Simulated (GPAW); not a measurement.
# CuSn (Sorosite) (P6_3/mmc) in GPAW: equation of state with LDA

Aim: the equation of state of CuSn (Sorosite) with LDA.

Program: GPAW 26.7.0. These are calculated values, not measurements. Logs are shortened: lines on timing, memory, paths and dates and some standing lists are left out, and cuts for length are marked. The log counts tension as positive stress, the text compression.

**1. The crystal as given**

It takes space group P6_3/mmc (No. 194, hexagonal). Conventional cell: a = 4.190 Å, b = 4.190 Å, c = 5.086 Å, α = 90.00°, β = 90.00°, γ = 120.00°. Around Sn (site symmetry -6m2) lie 6 Cu at 2.73 Å. Cu (site symmetry -3m) is surrounded by 2 Cu at 2.54 Å and 6 Sn at 2.73 Å.

**2. Equation of state, LDA**

File run.py:

```python
from ase import Atoms
from ase.eos import EquationOfState
from ase.io import Trajectory
from ase.units import GPa
from gpaw import GPAW, PW

atoms = Atoms(['Sn', 'Sn', 'Cu', 'Cu'],
              cell=[[4.19, 0.0, 0.0],
                    [-2.095, 3.6286464419, 0.0],
                    [0.0, 0.0, 5.086]],
              scaled_positions=[[0.6666666667, 0.3333333333, 0.75],
                                [0.3333333333, 0.6666666667, 0.25],
                                [0.0, 0.0, 0.5],
                                [0.0, 0.0, 0.0]],
              pbc=True)

traj = Trajectory('eos.traj', 'w')
volumes, energies = [], []
for x in [0.94, 0.96, 0.98, 1.0, 1.02, 1.04, 1.06]:
    a = atoms.copy()
    a.set_cell(atoms.cell * x**(1 / 3), scale_atoms=True)
    calc = GPAW(mode=PW(600),
                xc='LDA',
                kpts={'size': (6, 6, 4), 'gamma': True},
                occupations={'name': 'fermi-dirac', 'width': 0.05},
                nbands=43,
                convergence={'density': 1e-05, 'energy': 1e-05},
                maxiter=150,
                txt=f'eos-{x:.2f}.txt')
    a.calc = calc
    energies.append(a.get_potential_energy(force_consistent=True))
    volumes.append(a.get_volume())
    p = -a.get_stress()[:3].mean() / GPa
    calc.write(f'eos-{x:.2f}.gpw')
    traj.write(a)
    print(f'{x:.2f} {volumes[-1]:10.4f} A^3 {energies[-1]:14.6f} eV {p:9.3f} GPa', flush=True)

v0, e0, B = EquationOfState(volumes, energies, eos='birchmurnaghan').fit()
print(f'V0 = {v0:.4f} A^3, E0 = {e0:.6f} eV, B0 = {B / GPa:.2f} GPa')
```

Potentials or basis: the program's PAW data sets (release 1.2.1) made for this functional, pw.

Command:

```
OMP_NUM_THREADS=1 python run.py
```


```text
__  _  _
 | _ |_)|_||  |
 |__||  | ||/\| - 26.7.0

Input parameters:
  mode=PW(ecut=600.0),
  convergence={'density': 1e-05, 'energy': 1e-05},
  kpts=MonkhorstPack(size=(6, 6, 4), gamma=True),
  maxiter=150,
  nbands=43,
  occupations=Occupations(name='fermi-dirac', width=0.05),
  xc=XC(name='LDA')

Diagonalizing LCAO Hamiltonian
Converting LCAO to pw mode

             Sn

       CuSn

       Cu

Atoms  # Å, Bohr magnetons
|   | symbol |         x |        y |        z |    initial magnetic moments |
|---|--------|-----------|----------|----------|-----------------------------|
| 0 |     Sn |  2.052233 | 1.184857 | 3.736631 | ( 0.0000,  0.0000,  0.0000) |
| 1 |     Sn | -0.000000 | 2.369714 | 1.245544 | ( 0.0000,  0.0000,  0.0000) |
| 2 |     Cu |  0.000000 | 0.000000 | 2.491087 | ( 0.0000,  0.0000,  0.0000) |
| 3 |     Cu |  0.000000 | 0.000000 | 0.000000 | ( 0.0000,  0.0000,  0.0000) |

Unit cell  # Å
| periodic |         x |        y |        z |  lengths |     angles |
|----------|-----------|----------|----------|----------|------------|
|      yes |  4.104466 | 0.000000 | 0.000000 | 4.104466 |  90.000000 |
|      yes | -2.052233 | 3.554572 | 0.000000 | 4.104466 |  90.000000 |
|      yes |  0.000000 | 0.000000 | 4.982175 | 4.982175 | 120.000000 |

Number of symmetries: 12
Symmetry operations  # r_c * U_cc + t_c -> r_c
|    | kind |            matrix            |
|----|------|------------------------------|
|  0 |  σ   |  1, 1, 0,  0,-1, 0,  0, 0, 1 |
|  1 |  S6  |  1, 1, 0, -1, 0, 0,  0, 0,-1 |
|  2 |  E   |  1, 0, 0,  0, 1, 0,  0, 0, 1 |
|  3 |  C2  |  1, 0, 0, -1,-1, 0,  0, 0,-1 |
|  4 |  C2  |  0, 1, 0,  1, 0, 0,  0, 0,-1 |
|  5 |  C3  |  0, 1, 0, -1,-1, 0,  0, 0, 1 |
|  6 |  S6  |  0,-1, 0,  1, 1, 0,  0, 0,-1 |
|  7 |  σ   |  0,-1, 0, -1, 0, 0,  0, 0, 1 |
|  8 |  σ   | -1, 0, 0,  1, 1, 0,  0, 0, 1 |
|  9 |  i   | -1, 0, 0,  0,-1, 0,  0, 0,-1 |
| 10 |  C3  | -1,-1, 0,  1, 0, 0,  0, 0, 1 |
| 11 |  C2  | -1,-1, 0,  0, 1, 0,  0, 0,-1 |

BZ-sampling:
  Number of BZ points: 144
  Number of IBZ points: 24

  Monkhorst-Pack size: [6, 6, 4]
  Monkhorst-Pack shift: [0.08333333333333333, 0.08333333333333333, 0.125]

K-points  # in reciprocal-cell coordinates
|     |                                coordinates |     weight |
|-----|--------------------------------------------|------------|
|   0 | (  0.00000000,   0.00000000,   0.00000000) | 0.00694444 |
|   1 | (  0.00000000,   0.00000000,   0.25000000) | 0.01388889 |
|   2 | (  0.00000000,   0.00000000,   0.50000000) | 0.00694444 |
|   3 | (  0.16666667,   0.00000000,  -0.25000000) | 0.04166667 |
|   4 | (  0.16666667,   0.00000000,   0.00000000) | 0.04166667 |
|   5 | (  0.16666667,   0.00000000,   0.25000000) | 0.04166667 |
|   6 | (  0.16666667,   0.00000000,   0.50000000) | 0.04166667 |
|   7 | (  0.33333333,  -0.16666667,   0.00000000) | 0.04166667 |
|   8 | (  0.33333333,  -0.16666667,   0.25000000) | 0.08333333 |
|   9 | (  0.33333333,  -0.16666667,   0.50000000) | 0.04166667 |
| ... |                                            |            |
|  23 | (  0.50000000,   0.50000000,   0.50000000) | 0.02083333 |

Plane wave coefficients: 2480
Cutoff: 600.0 eV

Spin-components: 1 (collinear spins)
Bands:           43
Projectors:      24
Spin-degeneracy: 2
Datatype:        complex128

Parallelization:
  kpt:    1
  domain: 1
  band:   1

Density:
  Valence electrons: 50.0
  Components: 1
  Grid points: [24 24 30]
  Charge: 0.0  # |e|

Potential:
  Grid points: [24 24 30]

species:
  Sn:
    name:    Tin
    Z:       50.0
    valence: 14
    core:    36
    charge:  0.0  # [|e|]
    compensation charges:
      type: gauss
      rc: 0.38  # [Å]
      lmax: 2
    cutoffs:
      filter: 2.23  # [Å]
      core: 2.35  # [Å]
    projectors
    | kind |    occ | energy [eV] | rcut [Å] |
    |------|--------|-------------|----------|
    |   5s |  2.000 |     -10.799 |    1.201 |
    |   5p |  2.000 |      -3.869 |    1.270 |
    |   4d | 10.000 |     -25.910 |    1.185 |
    |    s |        |      16.413 |    1.201 |
    |    p |        |      23.342 |    1.270 |
    |    d |        |       1.302 |    1.185 |

    Using partial waves for Sn as LCAO basis

  Cu:
    name:    Copper
    Z:       29.0
    valence: 11
    core:    18
    charge:  0.0  # [|e|]
    compensation charges:
      type: gauss
      rc: 0.33  # [Å]
      lmax: 2
    cutoffs:
      filter: 2.06  # [Å]
      core: 2.43  # [Å]
    projectors
    | kind |    occ | energy [eV] | rcut [Å] |
    |------|--------|-------------|----------|
    |   4s |  1.000 |      -4.857 |    1.164 |
    |   4p |  0.000 |      -0.783 |    1.164 |
    |   3d | 10.000 |      -5.324 |    1.058 |
    |    s |        |      22.354 |    1.164 |
    |    p |        |      26.429 |    1.164 |
    |    d |        |      21.887 |    1.058 |

    Using partial waves for Cu as LCAO basis

Reference energy: -425633.367717  # eV

eigensolver:
  PPCG
  Converge bands: occupied
  niter=2

density mixing:
  MSR1-Mixer
  Pratt-step length: 0.05
  Maximum mixing coefficient: 0.75
  Old densities: 10
  SVD Regularization: 0.005
  Good broyden scale: 1.0
  Trust region scale: 1.0
  Backstep threshold: 4.0
  History deletion threshold: 6.0
  Fourier metric: weight=20.0, sigma=0.015

occupation numbers:
  Fermi-Dirac:
    width: 0.0500  # eV

poisson solver:
  ecut: 4800.0  # eV

xc functional:
  name: None

convergence criteria:
- Maximum integral of absolute [dens]ity change: 1e-05 electrons / valence electron
- Maximum [total energy] change in last 3 cyles: 1e-05 eV / valence electron
- Maximum integral of absolute [eigenst]ate change: 4e-08 eV^2 / valence electron
maximum number of iterations: 150

SCF iterations
|iter     | |      energy | eigst |  dens |
|---------|-|-------------|-------|-------|
|iter:   1| |  -21.668295 | +0.46 |       |
|iter:   2| |  -20.393037 | -1.36 | -1.09 |
|iter:   3| |  -19.054810 | -1.24 | -1.19 |
|iter:   4| |  -18.998120 | -2.98 | -1.77 |
|iter:   5| |  -18.958619 | -2.98 | -1.83 |
|iter:   6| |  -18.953930 | -3.88 | -2.39 |
|iter:   7| |  -18.953768 | -4.39 | -2.82 |
|iter:   8| |  -18.953287 | -4.86 | -3.06 |
|iter:   9| |  -18.953289c| -6.63 | -3.88 |
|iter:  10| |  -18.953293c| -7.16 | -4.16 |
|iter:  11| |  -18.953294c| -7.77c| -4.51 |
|iter:  12| |  -18.953294c| -8.64c| -5.32c|

Converged in 12 steps
Energy contributions relative to reference atoms: (reference = -425633.367717)

Energy contributions:
  Kinetic:         -15.780136
  Coulomb:          12.399411
  Zero:             -0.022390
  External:          0.000000
  Xc:              -15.538770
  Entropy:          -0.022818
  Spinorbit:         0.000000
  ----------------------------
  Free energy:     -18.964703
  Extrapolated:    -18.953294

dipole moment: (-9.025993, -15.633479, -10.956132)  # |e|*Ang

Fermi level: 8.012
Eigenvalues  # (at kpt = [0.000, 0.000, 0.000])
| band index |      eig [eV] | occ [0-2] |
|------------|---------------|-----------|
|          0 |       -13.425 |     2.000 |
|        ... |               |           |
|         15 |         3.407 |     2.000 |
|         16 |         3.989 |     2.000 |
|         17 |         3.989 |     2.000 |
|         18 |         4.425 |     2.000 |
|         19 |         4.425 |     2.000 |
|         20 |         4.974 |     2.000 |
[... 8 lines left out ...]
|         29 |        13.856 |     0.000 |
|         30 |        15.358 |     0.000 |
|        ... |               |           |
|         42 |        25.317 |     0.000 |

No gap
No difference between direct/indirect transitions

Stress tensor  # eV/Ang^3
|        x |        y |        z |
|----------|----------|----------|
| 0.016884 | 0.000000 | 0.000000 |
| 0.000000 | 0.016884 | 0.000000 |
| 0.000000 | 0.000000 | 0.011622 |

# Writing to eos-0.94.gpw (mode='')
```

It took 7.1 min on 1 thread of Arm Neoverse V1, shared host; peak memory 0.39 GiB.

What came out:

```yaml
Equilibrium_volume: "17.68 Å³/atom (rough: see the caveat)"
Bulk_modulus_at_fixed_shape_and_positions: 91 GPa (rough)
```

Energy against volume, from the lowest point:
```tsv
volume (Å³/atom)	energy (meV/atom)
18.172	0.00
18.559	7.63
18.945	18.97
19.332	33.58
19.719	51.09
20.105	71.18
20.492	93.57
```

Caveat: with these Cu and Au data sets, volumes or pressures lay over 1.5 % or 2 GPa off other programs in two to four cells of ten; the minimum lies near or beyond the end of the volumes run; the cell was scaled at fixed shape and fractional positions, which overstates the stiffness of a crystal with free parameters, most of all of layers and chains.
